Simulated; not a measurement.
# C₇H₅BrO₂: a spread of methods and bases

How do the results and run time of C₇H₅BrO₂ respond when the settings are drawn wide?

Method: the settings change from run to run; program: unnamed code, Gaussian basis.

## Step 1: The geometry

An earlier PBE0-D4 in a triple-zeta def2 set relaxation fixed the geometry.

SMILES `O=C(O)c1ccccc1Br`, 15 atoms, charge 0, spin multiplicity 1.

Atoms are counted from 1 here; the program's logs count them from 0.

Bond lengths: O1–C2 1.205 Å, C2–O3 1.335 Å, C2–C4 1.491 Å, O3–H11 0.968 Å, C4–C5 1.398 Å, C4–C9 1.399 Å, C5–C6 1.379 Å, C5–H12 1.083 Å, C6–C7 1.387 Å, C6–H13 1.083 Å, C7–C8 1.382 Å, C7–H14 1.084 Å, C8–C9 1.390 Å, C8–H15 1.082 Å, C9–Br10 1.887 Å. Angles: O1–C2–O3 121.7°, O1–C2–C4 122.8°, O3–C2–C4 115.5°, C2–O3–H11 105.8°, C2–C4–C5 113.9°, C2–C4–C9 128.3°, C5–C4–C9 117.8°, C4–C5–C6 122.1°, C4–C5–H12 116.8°, C6–C5–H12 121.1°, C5–C6–C7 119.3°, C5–C6–H13 120.1°, C7–C6–H13 120.6°, C6–C7–C8 120.0°, C6–C7–H14 120.6°, C8–C7–H14 119.4°, C7–C8–C9 120.7°, C7–C8–H15 120.4° and more.

As a file:

```
O     1.4591   -0.8147   -2.3870
C     1.3975   -0.9867   -1.1958
O     2.2232   -1.8234   -0.5634
C     0.4049   -0.2889   -0.3301
C    -0.4430    0.5782   -1.0255
C    -1.4239    1.3090   -0.3897
C    -1.5795    1.1847    0.9825
C    -0.7554    0.3353    1.6971
C     0.2325   -0.4008    1.0542
Br    1.2589   -1.5057    2.1887
H     2.7984   -2.1933   -1.2483
H    -0.2952    0.6525   -2.0953
H    -2.0633    1.9714   -0.9601
H    -2.3439    1.7486    1.5046
H    -0.8705    0.2337    2.7682
```

## Step 2: r2SCANh/x2c-TZVPPall

Set apart from the defaults: density fitting with def2-universal-jkfit, a point charge of -1.00 e beside it.

Input file in.yaml:

```yaml
crystal:
  periodic: [false, false, false]
  atoms:
    - {symbol: O, position_ang: [1.459061, -0.814737, -2.387001]}
    - {symbol: C, position_ang: [1.397487, -0.986712, -1.195796]}
    - {symbol: O, position_ang: [2.223249, -1.823408, -0.563402]}
    - {symbol: C, position_ang: [0.404919, -0.288891, -0.330084]}
    - {symbol: C, position_ang: [-0.442977, 0.578239, -1.025477]}
    - {symbol: C, position_ang: [-1.423875, 1.309018, -0.389680]}
    - {symbol: C, position_ang: [-1.579528, 1.184713, 0.982486]}
    - {symbol: C, position_ang: [-0.755426, 0.335292, 1.697052]}
    - {symbol: C, position_ang: [0.232543, -0.400768, 1.054212]}
    - {symbol: Br, position_ang: [1.258945, -1.505669, 2.188663]}
    - {symbol: H, position_ang: [2.798448, -2.193314, -1.248344]}
    - {symbol: H, position_ang: [-0.295186, 0.652451, -2.095323]}
    - {symbol: H, position_ang: [-2.063252, 1.971432, -0.960077]}
    - {symbol: H, position_ang: [-2.343866, 1.748624, 1.504609]}
    - {symbol: H, position_ang: [-0.870532, 0.233741, 2.768182]}
basis:
  gaussian: {orbitals: x2c-TZVPPall, fitting: {mean_field: def2-universal-jkfit}, point_charges: [{charge: -1.00, position_ang: [7.269, -0.414, -0.185]}]}
hamiltonian: {xc: {name: r2SCANh}}
output: {forces: true}
```

Command:

```sh
$ dft run in.yaml --threads 4 --pin off --events-out ev --progress --plain --max-ram 41984MiB --backend cuda --devices 0, --max-vram 37GiB
```

The program printed (excerpt; [...] marks lines left out):

```text
Functional definition: r2SCANh
  name "r2SCANh"
  cite "Bursch, Neugebauer, Ehlert & Grimme, J. Chem. Phys. 156, 134105 (2022) doi:10.1063/5.0086040"
  cite "Furness, Kaplan, Ning, Perdew & Sun, J. Phys. Chem. Lett. 11, 8208 (2020) doi:10.1021/acs.jpclett.0c02405"
  cite "Furness, Kaplan, Ning, Perdew & Sun, J. Phys. Chem. Lett. 11, 9248 (2020) doi:10.1021/acs.jpclett.0c03077"
  parent r2scan
[...]
1035 factors; integrals over basis functions are off by at most 9.1e-1 eV
[...]
mean field -82357.81846109 eV, -3026.5940043106 hartree, gradient 2.0e-5 eV, S^2 0.000000; 0 other end points of the search recorded, 0 dependent functions left out
[...]
reference -82357.81847256 eV, -3026.5940047322 hartree; 49, 49 occupied and 348, 348 virtual orbitals, 1035 factors
Total energy: -82357.81847256 eV, -3026.5940047322 hartree
Relativity: scalar
Atom 0 at     1.459061    -0.814737    -2.387001 Å, force    -0.178623     0.066021    -0.163598 eV/Å
Atom 1 at     1.397487    -0.986712    -1.195796 Å, force     0.347350    -0.197024     0.049910 eV/Å
Atom 2 at     2.223249    -1.823408    -0.563402 Å, force    -0.218084    -0.012774    -0.055206 eV/Å
Atom 3 at     0.404919    -0.288891    -0.330084 Å, force     0.019712    -0.004533     0.004249 eV/Å
Atom 4 at    -0.442977     0.578239    -1.025477 Å, force    -0.033173     0.033911    -0.085908 eV/Å
Atom 5 at    -1.423875     1.309018    -0.389680 Å, force    -0.064253     0.052711    -0.056596 eV/Å
Atom 6 at    -1.579528     1.184713     0.982486 Å, force    -0.068189     0.044541     0.058031 eV/Å
Atom 7 at    -0.755426     0.335292     1.697052 Å, force    -0.072628     0.032857     0.119280 eV/Å
Atom 8 at     0.232543    -0.400768     1.054212 Å, force    -0.003785    -0.014228    -0.000509 eV/Å
Atom 9 at     1.258945    -1.505669     2.188663 Å, force     0.034792    -0.027395    -0.003218 eV/Å
Atom 10 at     2.798448    -2.193314    -1.248344 Å, force     0.135512     0.127162     0.133332 eV/Å
Atom 11 at    -0.295186     0.652451    -2.095323 Å, force     0.021025    -0.015925     0.084067 eV/Å
Atom 12 at    -2.063252     1.971432    -0.960077 Å, force     0.041915    -0.034248     0.036336 eV/Å
Atom 13 at    -2.343866     1.748624     1.504609 Å, force     0.049315    -0.028604    -0.026586 eV/Å
Atom 14 at    -0.870532     0.233741     2.768182 Å, force     0.017717     0.008086    -0.079280 eV/Å
Dipole moment:     0.052224     0.069745     0.167907 e Å
```

It took 3.3 s on 1 × H100 (card shared with other runs) with 4 threads of AMD EPYC 7R13, shared host; peak host memory 0.92 GiB.

Largest force 0.402 eV/Å, dipole 0.91 D.

## Step 3: PBE/def2-SVP

This run has charge +1, multiplicity 2, high accuracy, the search for lower states set to light.

in.yaml: that of step 2 with these lines changed.

```diff
@@ -19,4 +19,8 @@
 basis:
-  gaussian: {orbitals: x2c-TZVPPall, fitting: {mean_field: def2-universal-jkfit}, point_charges: [{charge: -1.00, position_ang: [7.269, -0.414, -0.185]}]}
-hamiltonian: {xc: {name: r2SCANh}}
+  gaussian: {orbitals: def2-SVP}
+total_charge: 1
+magnetization: {spin_polarized: true, initial_magnetization: 1}
+hamiltonian: {xc: {name: PBE}}
+accuracy: high
+scf: {lower_state_search: light}
 output: {forces: true}
```

Command:

```sh
$ dft run in.yaml --threads 4 --pin off --events-out ev --progress --plain --max-ram 41984MiB --backend cpu
```

The program printed (excerpt; [...] marks lines left out):

```text
Functional definition: PBE
  name "PBE"
  cite "Perdew, Burke & Ernzerhof, Phys. Rev. Lett. 77, 3865 (1996) doi:10.1103/PhysRevLett.77.3865"
  parent pbe
[...]
4273 factors; integrals over basis functions are off by at most 4.9e-9 eV
[...]
mean field -81431.67018282 eV, -2992.5586828502 hartree, gradient 1.6e-8 eV, S^2 0.752553; 8 other end points of the search recorded, 0 dependent functions left out
[...]
reference -81431.67018640 eV, -2992.5586829819 hartree; 49, 48 occupied and 134, 135 virtual orbitals, 4273 factors
Total energy: -81431.67018640 eV, -2992.5586829819 hartree
Atom 0 at     1.459061    -0.814737    -2.387001 Å, force    -0.058034     0.353833    -1.506543 eV/Å
Atom 1 at     1.397487    -0.986712    -1.195796 Å, force     0.266759    -0.583790     1.165067 eV/Å
Atom 2 at     2.223249    -1.823408    -0.563402 Å, force    -0.408606     0.302021     0.588940 eV/Å
[...]
Atom 5 at    -1.423875     1.309018    -0.389680 Å, force    -0.610930     0.511322     0.096713 eV/Å
Atom 6 at    -1.579528     1.184713     0.982486 Å, force    -0.243943     0.097741     0.710102 eV/Å
Atom 7 at    -0.755426     0.335292     1.697052 Å, force    -0.874024     0.561661     0.644984 eV/Å
Atom 8 at     0.232543    -0.400768     1.054212 Å, force     1.092224    -1.081387     0.666422 eV/Å
Atom 9 at     1.258945    -1.505669     2.188663 Å, force    -0.184296     0.201693    -0.284621 eV/Å
Atom 10 at     2.798448    -2.193314    -1.248344 Å, force     0.659114    -0.475544    -0.492073 eV/Å
Atom 11 at    -0.295186     0.652451    -2.095323 Å, force     0.118096     0.103988    -0.657268 eV/Å
Atom 12 at    -2.063252     1.971432    -0.960077 Å, force    -0.409720     0.355724    -0.334391 eV/Å
Atom 13 at    -2.343866     1.748624     1.504609 Å, force    -0.412502     0.299874     0.289970 eV/Å
Atom 14 at    -0.870532     0.233741     2.768182 Å, force    -0.072425     0.023311     0.644815 eV/Å
Dipole moment:    -0.456962     0.390989     0.022445 e Å
```

Wall time 29 s (4 threads of AMD EPYC 7R13, shared host); peak memory 1.2 GiB.

Largest force 1.675 eV/Å, ⟨S²⟩ 0.753.

## Step 4: B97M-V/6-31G*

Options: a point charge of -1.00 e beside it.

in.yaml: that of step 3 with these lines changed.

```diff
@@ -19,8 +19,3 @@
 basis:
-  gaussian: {orbitals: def2-SVP}
-total_charge: 1
-magnetization: {spin_polarized: true, initial_magnetization: 1}
-hamiltonian: {xc: {name: PBE}}
-accuracy: high
-scf: {lower_state_search: light}
-output: {forces: true}
+  gaussian: {orbitals: "6-31G*", point_charges: [{charge: -1.00, position_ang: [6.638, 0.630, -0.436]}]}
+hamiltonian: {xc: {name: B97M-V}}
```

Launched as before.

The program printed (excerpt; [...] marks lines left out):

```text
Functional definition: B97M-V
  name "B97M-V"
  cite "Mardirossian & Head-Gordon, J. Chem. Phys. 142, 074111 (2015) doi:10.1063/1.4907719"
  cite "Becke, J. Chem. Phys. 107, 8554 (1997) doi:10.1063/1.475007"
  cite "Vydrov & Van Voorhis, J. Chem. Phys. 133, 244103 (2010) doi:10.1063/1.3521275"
  # Of w^i u^j: cxij and so on, Table III.
[...]
  gx(w, u) = cx00 + cx01*u + cx02*u^2 + (cx10 + cx11*u)*w
  gss(w, u) = css00 + css02*u^2 + css10*w + (css32*w^3 + css42*w^4)*u^2
  gos(w, u) = cos00 + cos01*u + cos03*u^3 + cos10*w + cos32*w^3*u^2
[...]
      + integral(e_c_pw_mod_opposite_spin*gos(b97_w_opposite, b97_u_opposite)) + vv10(b, c)
1977 factors; their error is unknown
[...]
mean field -81459.25042919 eV, -2993.5722382097 hartree, gradient 5.2e-5 eV, S^2 0.000000; 0 other end points of the search recorded, 0 dependent functions left out
reference -81459.25047677 eV, -2993.5722399581 hartree; 49, 49 occupied and 131, 131 virtual orbitals, 1977 factors
Total energy: -81459.25047677 eV, -2993.5722399581 hartree
```

Run time: 9 s. Hardware: 4 threads of AMD EPYC 7R13, shared host; peak memory 0.44 GiB.

## Step 5: SPW92/ANO-RCC-VTZP

Options: relativity set to scalar.

in.yaml: that of step 4 with these lines changed.

```diff
@@ -19,3 +19,3 @@
 basis:
-  gaussian: {orbitals: "6-31G*", point_charges: [{charge: -1.00, position_ang: [6.638, 0.630, -0.436]}]}
-hamiltonian: {xc: {name: B97M-V}}
+  gaussian: {orbitals: ANO-RCC-VTZP}
+hamiltonian: {xc: {name: SPW92}, pseudopotentials: {relativity: scalar}}
```

Command:

```sh
$ dft run in.yaml --threads 4 --pin off --events-out ev --progress --plain --max-ram 41984MiB --backend cuda --devices 0, --max-vram 37GiB
```

The program printed:

```text
Functional definition: SPW92
  name "SPW92"
  cite "Dirac, Proc. Camb. Phil. Soc. 26, 376 (1930) doi:10.1017/S0305004100016108"
  cite "Slater, Phys. Rev. 81, 385 (1951) doi:10.1103/PhysRev.81.385"
  cite "Perdew & Wang, Phys. Rev. B 45, 13244 (1992) doi:10.1103/PhysRevB.45.13244"
  exchange = slater_x
  correlation = pw_c
2576 factors; their error is unknown
mean field evaluation 1: about -82141.1777 eV, gradient 1.1e2 eV
mean field evaluation 2: about -81906.2634 eV, gradient 3.0e2 eV
mean field evaluation 4: about -82157.2607 eV, gradient 7.5e1 eV
mean field evaluation 8: about -82168.6917 eV, gradient 1.3e0 eV
mean field evaluation 16: about -82168.5931 eV, gradient 8.4e-3 eV
mean field -82168.59306331 eV, -3019.6400992040 hartree, gradient 1.1e-5 eV, S^2 0.000000; 0 other end points of the search recorded, 0 dependent functions left out
reference -82168.59313233 eV, -3019.6401017403 hartree; 49, 49 occupied and 334, 334 virtual orbitals, 2576 factors
Total energy: -82168.59313233 eV, -3019.6401017403 hartree
Relativity: scalar
```

Wall time 4.8 s (1 × H100 (card shared with other runs) with 4 threads of AMD EPYC 7R13, shared host); peak host memory 1.2 GiB.

## Step 6: r2SCAN/6-31G

in.yaml: that of step 5 with these lines changed.

```diff
@@ -19,3 +19,4 @@
 basis:
-  gaussian: {orbitals: ANO-RCC-VTZP}
-hamiltonian: {xc: {name: SPW92}, pseudopotentials: {relativity: scalar}}
+  gaussian: {orbitals: 6-31G}
+hamiltonian: {xc: {name: r2SCAN}}
+output: {forces: true}
```

Command:

```sh
$ dft run in.yaml --threads 4 --pin off --events-out ev --progress --plain --max-ram 41984MiB --backend cpu
```

The program printed (excerpt; [...] marks lines left out):

```text
Functional definition: r2SCAN
  name "r2SCAN"
  cite "Furness, Kaplan, Ning, Perdew & Sun, J. Phys. Chem. Lett. 11, 8208 (2020) doi:10.1021/acs.jpclett.0c02405"
  cite "Furness, Kaplan, Ning, Perdew & Sun, J. Phys. Chem. Lett. 11, 9248 (2020) doi:10.1021/acs.jpclett.0c03077"
  parent r2scan
[...]
1846 factors; their error is unknown
[...]
mean field -81460.59557227 eV, -2993.6216713061 hartree, gradient 2.3e-5 eV, S^2 0.000000; 0 other end points of the search recorded, 0 dependent functions left out
[...]
reference -81460.59558104 eV, -2993.6216716282 hartree; 49, 49 occupied and 71, 71 virtual orbitals, 1846 factors
Total energy: -81460.59558104 eV, -2993.6216716282 hartree
Atom 0 at     1.459061    -0.814737    -2.387001 Å, force     0.231772     0.438438    -3.378812 eV/Å
Atom 1 at     1.397487    -0.986712    -1.195796 Å, force    -1.546225     0.842691     2.638579 eV/Å
[...]
Atom 5 at    -1.423875     1.309018    -0.389680 Å, force    -0.347206     0.362288    -0.330512 eV/Å
Atom 6 at    -1.579528     1.184713     0.982486 Å, force    -0.478354     0.357007     0.309676 eV/Å
Atom 7 at    -0.755426     0.335292     1.697052 Å, force    -0.076294    -0.028141     0.498699 eV/Å
Atom 8 at     0.232543    -0.400768     1.054212 Å, force    -0.187628     0.228017    -0.336525 eV/Å
Atom 9 at     1.258945    -1.505669     2.188663 Å, force     0.698920    -0.743225     0.725905 eV/Å
Atom 10 at     2.798448    -2.193314    -1.248344 Å, force     0.733257    -0.571243    -0.344961 eV/Å
Atom 11 at    -0.295186     0.652451    -2.095323 Å, force     0.016619     0.005934    -0.110903 eV/Å
Atom 12 at    -2.063252     1.971432    -0.960077 Å, force    -0.059302     0.060677    -0.050215 eV/Å
Atom 13 at    -2.343866     1.748624     1.504609 Å, force    -0.072303     0.055588     0.045925 eV/Å
Atom 14 at    -0.870532     0.233741     2.768182 Å, force    -0.008509    -0.010907     0.085953 eV/Å
Dipole moment:    -0.243520     0.184360     0.141859 e Å
```

Wall time 3.9 s (4 threads of AMD EPYC 7R13, shared host); peak memory 0.27 GiB.

Largest force 3.415 eV/Å, dipole 1.62 D.

## Step 7: r2SCANh/def2-TZVPD

This run has atoms shaken by 0.08 Å, D3(BJ) dispersion.

Input file in.yaml:

```yaml
crystal:
  periodic: [false, false, false]
  atoms:
    - {symbol: O, position_ang: [1.513503, -0.744993, -2.305307]}
    - {symbol: C, position_ang: [1.428676, -1.008392, -1.223142]}
    - {symbol: O, position_ang: [2.225839, -1.871620, -0.540353]}
    - {symbol: C, position_ang: [0.270950, -0.341691, -0.270182]}
    - {symbol: C, position_ang: [-0.455947, 0.562216, -0.981792]}
    - {symbol: C, position_ang: [-1.223168, 1.354306, -0.329093]}
    - {symbol: C, position_ang: [-1.437496, 1.299243, 0.938718]}
    - {symbol: C, position_ang: [-0.813752, 0.236064, 1.689982]}
    - {symbol: C, position_ang: [0.108996, -0.304669, 0.949643]}
    - {symbol: Br, position_ang: [1.284127, -1.577296, 2.127479]}
    - {symbol: H, position_ang: [2.720201, -2.244250, -1.400182]}
    - {symbol: H, position_ang: [-0.301892, 0.673001, -2.099182]}
    - {symbol: H, position_ang: [-2.159419, 1.877422, -0.985485]}
    - {symbol: H, position_ang: [-2.382283, 1.679435, 1.584793]}
    - {symbol: H, position_ang: [-0.754350, 0.284209, 2.876029]}
basis:
  gaussian: {orbitals: def2-TZVPD}
hamiltonian: {xc: {name: r2SCANh}, dispersion: d3bj}
```

Command:

```sh
$ dft run in.yaml --threads 4 --pin off --events-out ev --progress --plain --max-ram 41984MiB --backend cuda --devices 0, --max-vram 37GiB
```

The program printed (excerpt; [...] marks lines left out):

```text
Warning: the engine holds no damping parameters fitted to this dispersion correction and functional, so the run takes those fitted to r2scanh beside the three-body term, which d3bj leaves out (hamiltonian.dispersion, under Limitations)
Functional definition: r2SCANh
  name "r2SCANh"
  cite "Bursch, Neugebauer, Ehlert & Grimme, J. Chem. Phys. 156, 134105 (2022) doi:10.1063/5.0086040"
  cite "Furness, Kaplan, Ning, Perdew & Sun, J. Phys. Chem. Lett. 11, 8208 (2020) doi:10.1021/acs.jpclett.0c02405"
  cite "Furness, Kaplan, Ning, Perdew & Sun, J. Phys. Chem. Lett. 11, 9248 (2020) doi:10.1021/acs.jpclett.0c03077"
  parent r2scan
[...]
2278 factors; their error is unknown
[...]
mean field -81473.96059977 eV, -2994.1128270077 hartree, gradient 7.0e-5 eV, S^2 0.000000; 0 other end points of the search recorded, 0 dependent functions left out
reference -81473.96062327 eV, -2994.1128278713 hartree; 49, 49 occupied and 392, 392 virtual orbitals, 2278 factors
Total energy: -81474.11546479 eV, -2994.1185181921 hartree
```

It took 3.8 s on 1 × H100 (card shared with other runs) with 4 threads of AMD EPYC 7R13, shared host; peak host memory 0.97 GiB.

## Step 8: revPBE/STO-3G

Input file in.yaml:

```yaml
crystal:
  periodic: [false, false, false]
  atoms:
    - {symbol: O, position_ang: [1.459061, -0.814737, -2.387001]}
    - {symbol: C, position_ang: [1.397487, -0.986712, -1.195796]}
    - {symbol: O, position_ang: [2.223249, -1.823408, -0.563402]}
    - {symbol: C, position_ang: [0.404919, -0.288891, -0.330084]}
    - {symbol: C, position_ang: [-0.442977, 0.578239, -1.025477]}
    - {symbol: C, position_ang: [-1.423875, 1.309018, -0.389680]}
    - {symbol: C, position_ang: [-1.579528, 1.184713, 0.982486]}
    - {symbol: C, position_ang: [-0.755426, 0.335292, 1.697052]}
    - {symbol: C, position_ang: [0.232543, -0.400768, 1.054212]}
    - {symbol: Br, position_ang: [1.258945, -1.505669, 2.188663]}
    - {symbol: H, position_ang: [2.798448, -2.193314, -1.248344]}
    - {symbol: H, position_ang: [-0.295186, 0.652451, -2.095323]}
    - {symbol: H, position_ang: [-2.063252, 1.971432, -0.960077]}
    - {symbol: H, position_ang: [-2.343866, 1.748624, 1.504609]}
    - {symbol: H, position_ang: [-0.870532, 0.233741, 2.768182]}
basis:
  gaussian: {orbitals: STO-3G}
hamiltonian: {xc: {name: revPBE}}
output: {forces: true}
```

Command:

```sh
$ dft run in.yaml --threads 4 --pin off --events-out ev --progress --plain --max-ram 41984MiB --backend cpu
```

The program printed (excerpt; [...] marks lines left out):

```text
Functional definition: revPBE
  name "revPBE"
  cite "Zhang & Yang, Phys. Rev. Lett. 80, 890 (1998) doi:10.1103/PhysRevLett.80.890"
  cite "Perdew, Burke & Ernzerhof, Phys. Rev. Lett. 77, 3865 (1996) doi:10.1103/PhysRevLett.77.3865"
[...]
904 factors; integrals over basis functions are off by at most 3.5e-5 eV
[...]
mean field -80559.22361668 eV, -2960.4968629100 hartree, gradient 3.1e-5 eV, S^2 0.000000; 0 other end points of the search recorded, 0 dependent functions left out
[...]
reference -80559.22364943 eV, -2960.4968641136 hartree; 49, 49 occupied and 19, 19 virtual orbitals, 904 factors
Total energy: -80559.22364943 eV, -2960.4968641136 hartree
Atom 0 at     1.459061    -0.814737    -2.387001 Å, force     0.267963     1.065158    -6.856383 eV/Å
Atom 1 at     1.397487    -0.986712    -1.195796 Å, force    -1.582799     0.955794     2.210807 eV/Å
[...]
Atom 5 at    -1.423875     1.309018    -0.389680 Å, force    -0.567060     0.578218    -0.463832 eV/Å
Atom 6 at    -1.579528     1.184713     0.982486 Å, force    -0.685229     0.496967     0.517805 eV/Å
Atom 7 at    -0.755426     0.335292     1.697052 Å, force    -0.420056     0.229241     0.716404 eV/Å
Atom 8 at     0.232543    -0.400768     1.054212 Å, force     0.996353    -1.037162     0.921771 eV/Å
Atom 9 at     1.258945    -1.505669     2.188663 Å, force     0.457736    -0.442265     0.240393 eV/Å
Atom 10 at     2.798448    -2.193314    -1.248344 Å, force     2.088905    -1.267285    -2.888191 eV/Å
Atom 11 at    -0.295186     0.652451    -2.095323 Å, force     0.188526     0.030423    -1.028833 eV/Å
Atom 12 at    -2.063252     1.971432    -0.960077 Å, force    -0.556575     0.570306    -0.464655 eV/Å
Atom 13 at    -2.343866     1.748624     1.504609 Å, force    -0.660703     0.495675     0.417259 eV/Å
Atom 14 at    -0.870532     0.233741     2.768182 Å, force    -0.155441    -0.045881     0.948745 eV/Å
Dipole moment:    -0.019625     0.006994     0.052507 e Å
```

Run time: 1.4 s. Hardware: 4 threads of AMD EPYC 7R13, shared host.

Largest force 6.944 eV/Å, dipole 0.27 D.

[end of part 1 of 2]
